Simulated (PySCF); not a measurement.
# UPBE0/def2-TZVPP run of CaF (SMILES [F][Ca])

Aim: the vertical doublet–quartet gap of CaF at UPBE0/def2-TZVPP, from 2 runs. Input form: a Python script.

The calculation is run with PySCF 2.14.0.

8 further runs of the same task are left out: 1 that didn't finish, 7 set aside as unsound or not needed.

## 1. The molecule

CaF: 2 atoms, total charge 0, spin state doublet. SMILES: `[F][Ca]`. The coordinates come from a PBE0-D4/def2-TZVP relaxation.

Bond lengths: F1–Ca2 1.950 Å.

## 2. A single-point energy at UPBE0/def2-TZVPP

calc.py

```python
from pyscf import gto, dft

molecule = gto.M(
    atom='''
F      0.000000     0.000000    -0.091387
Ca     0.000000     0.000000     3.592955
''',
    unit='bohr',
    verbose=3,
    charge=0,
    basis='def2-tzvpp',
    max_memory=1860,
    spin=1,
)

calc0 = dft.UKS(molecule)
calc0.xc = 'pbe0'
calc0.grids.level = 5
calc0.conv_tol = 1e-10
calc0.kernel()
if not calc0.converged:
    calc0 = calc0.newton().run(calc0.mo_coeff, calc0.mo_occ)

etot = calc0.e_tot
print(f'total energy: {etot:.8f} hartree')
```

Run with:

```
OMP_NUM_THREADS=1 python calc.py
```

The log of the run:

```text
WARN: HOMO -0.14485933641037 >= LUMO -0.144859336410363

converged SCF energy = -777.255659564818  <S^2> = 0.75017069  2S+1 = 2.0001707
total energy: -777.25565956 hartree
```

It took 8.1 s on 1 thread of Arm Neoverse V1, shared host; peak memory 0.32 GiB.

## 3. The quartet at the same level

job.py

```python
from pyscf import gto, dft

molecule = gto.M(
    atom='''
F        0.000000       0.000000      -0.048360
Ca       0.000000       0.000000       1.901310
''',
    basis='def2-tzvpp',
    spin=3,
    max_memory=1860,
    verbose=4,
    charge=0,
)

calc0 = dft.UKS(molecule, xc='pbe0')
calc0.grids.level = 5
calc0.conv_tol = 1e-10
calc0.kernel()
if not calc0.converged:
    calc0 = calc0.newton().run(calc0.mo_coeff, calc0.mo_occ)

energy = calc0.e_tot
print('E(%s) = %.9f' % ('PBE0', energy))
```

Run with:

```
OMP_NUM_THREADS=1 python job.py
```

The log of the run:

```text
PySCF version 2.14.0

[INPUT] num. atoms = 2
[INPUT] num. electrons = 29
[INPUT] charge = 0
[INPUT] spin (= nelec alpha-beta = 2S) = 3
[INPUT] symmetry False subgroup None
[INPUT] Mole.unit = angstrom
[INPUT] Symbol           X                Y                Z      unit          X                Y                Z       unit  Magmom
[INPUT]  1 F      0.000000000000   0.000000000000  -0.048360000000 AA    0.000000000000   0.000000000000  -0.091387155384 Bohr   0.0
[INPUT]  2 Ca     0.000000000000   0.000000000000   1.901310000000 AA    0.000000000000   0.000000000000   3.592955177897 Bohr   0.0

nuclear repulsion = 48.8553949979227
number of shells = 25
number of NR pGTOs = 119
number of NR cGTOs = 67
basis = def2-tzvpp
ecp = {}

******** <class 'pyscf.dft.uks.UKS'> ********
method = UKS
initial guess = minao
damping factor = 0
level_shift factor = 0
DIIS = <class 'pyscf.scf.diis.CDIIS'>
diis_start_cycle = 1
diis_space = 8
diis_damp = 0
SCF conv_tol = 1e-10
SCF conv_tol_grad = None
SCF max_cycles = 50
direct_scf = True
direct_scf_tol = 1e-13
number electrons alpha = 16  beta = 13
XC library pyscf.dft.libxc version 7.0.0
    S. Lehtola, C. Steigemann, M. J.T. Oliveira, and M. A.L. Marques.,  SoftwareX 7, 1–5 (2018)
XC functionals = pbe0
radial grids:
    Treutler-Ahlrichs [JCP 102, 346 (1995); DOI:10.1063/1.469408] (M4) radial grids

becke partition: Becke, JCP 88, 2547 (1988); DOI:10.1063/1.454033
pruning grids: <function nwchem_prune>
grids dens level: 5
symmetrized grids: False
atomic radii adjust function: <function treutler_atomic_radii_adjust>
small_rho_cutoff = 0
Set gradient conv threshold to 1e-05
tot grids = 88616
init E= -777.098954903977

[... the frontier-level lines of each cycle are left out ...]



cycle= 1 E= -776.938562543827  delta_E= 0.16  |g|= 0.161  |ddm|=  1.3


cycle= 2 E= -776.946904910572  delta_E= -0.00834  |g|= 0.111  |ddm|= 0.281


cycle= 3 E= -776.950364131822  delta_E= -0.00346  |g|= 0.0288  |ddm|= 0.0715


cycle= 4 E= -776.950681259576  delta_E= -0.000317  |g|= 0.0027  |ddm|= 0.0326


cycle= 5 E= -776.950694940703  delta_E= -1.37e-05  |g|= 0.00138  |ddm|= 0.0108


cycle= 6 E= -776.95069915324  delta_E= -4.21e-06  |g|= 0.00048  |ddm|= 0.00542


cycle= 7 E= -776.950702450592  delta_E= -3.3e-06  |g|= 0.000422  |ddm|= 0.0058


cycle= 8 E= -776.950704632314  delta_E= -2.18e-06  |g|= 0.000419  |ddm|= 0.00386


cycle= 9 E= -776.950702973596  delta_E= 1.66e-06  |g|= 0.000406  |ddm|= 0.00294


cycle= 10 E= -776.950684874969  delta_E= 1.81e-05  |g|= 0.000268  |ddm|= 0.0446


cycle= 11 E= -776.950681776245  delta_E= 3.1e-06  |g|= 0.000158  |ddm|= 0.0181


cycle= 12 E= -776.950681245456  delta_E= 5.31e-07  |g|= 6.26e-05  |ddm|= 0.0117


cycle= 13 E= -776.950681295878  delta_E= -5.04e-08  |g|= 4.1e-05  |ddm|= 0.00217


cycle= 14 E= -776.950681337861  delta_E= -4.2e-08  |g|= 2.93e-05  |ddm|= 0.0015


cycle= 15 E= -776.95068136575  delta_E= -2.79e-08  |g|= 1.73e-05  |ddm|= 0.00116


cycle= 16 E= -776.950681375765  delta_E= -1e-08  |g|= 7.95e-06  |ddm|= 0.0007


cycle= 17 E= -776.950681377215  delta_E= -1.45e-09  |g|= 2.95e-06  |ddm|= 0.00036


cycle= 18 E= -776.950681377199  delta_E= 1.68e-11  |g|= 1.47e-06  |ddm|= 6.66e-05


Extra cycle  E= -776.950681377247  delta_E= -4.88e-11  |g|= 1.37e-06  |ddm|= 2.16e-05
converged SCF energy = -776.950681377247  <S^2> = 3.7516681  2S+1 = 4.0008339
E(PBE0) = -776.950681377
```

It took 12 s on 1 thread of Arm Neoverse V1, shared host; peak memory 0.32 GiB.

## 4. Outcome

At UPBE0/def2-TZVPP:

```
                                        quantity          value
                           doublet: total energy  -777.25566 Eh
                          doublet: dipole moment         2.91 D
     doublet: HOMO energy (highest over α and β)       -4.23 eV
      doublet: LUMO energy (lowest over α and β)       -1.92 eV
                                   doublet: ⟨S²⟩          0.750
                           quartet: total energy  -776.95068 Eh
                          quartet: dipole moment         2.45 D
     quartet: HOMO energy (highest over α and β)       -2.64 eV
                                   quartet: ⟨S²⟩          3.752
vertical energy of the quartet above the doublet       8.299 eV
```

What this shows: At this shape the quartet lies 8.30 eV (801 kJ/mol) above the doublet.
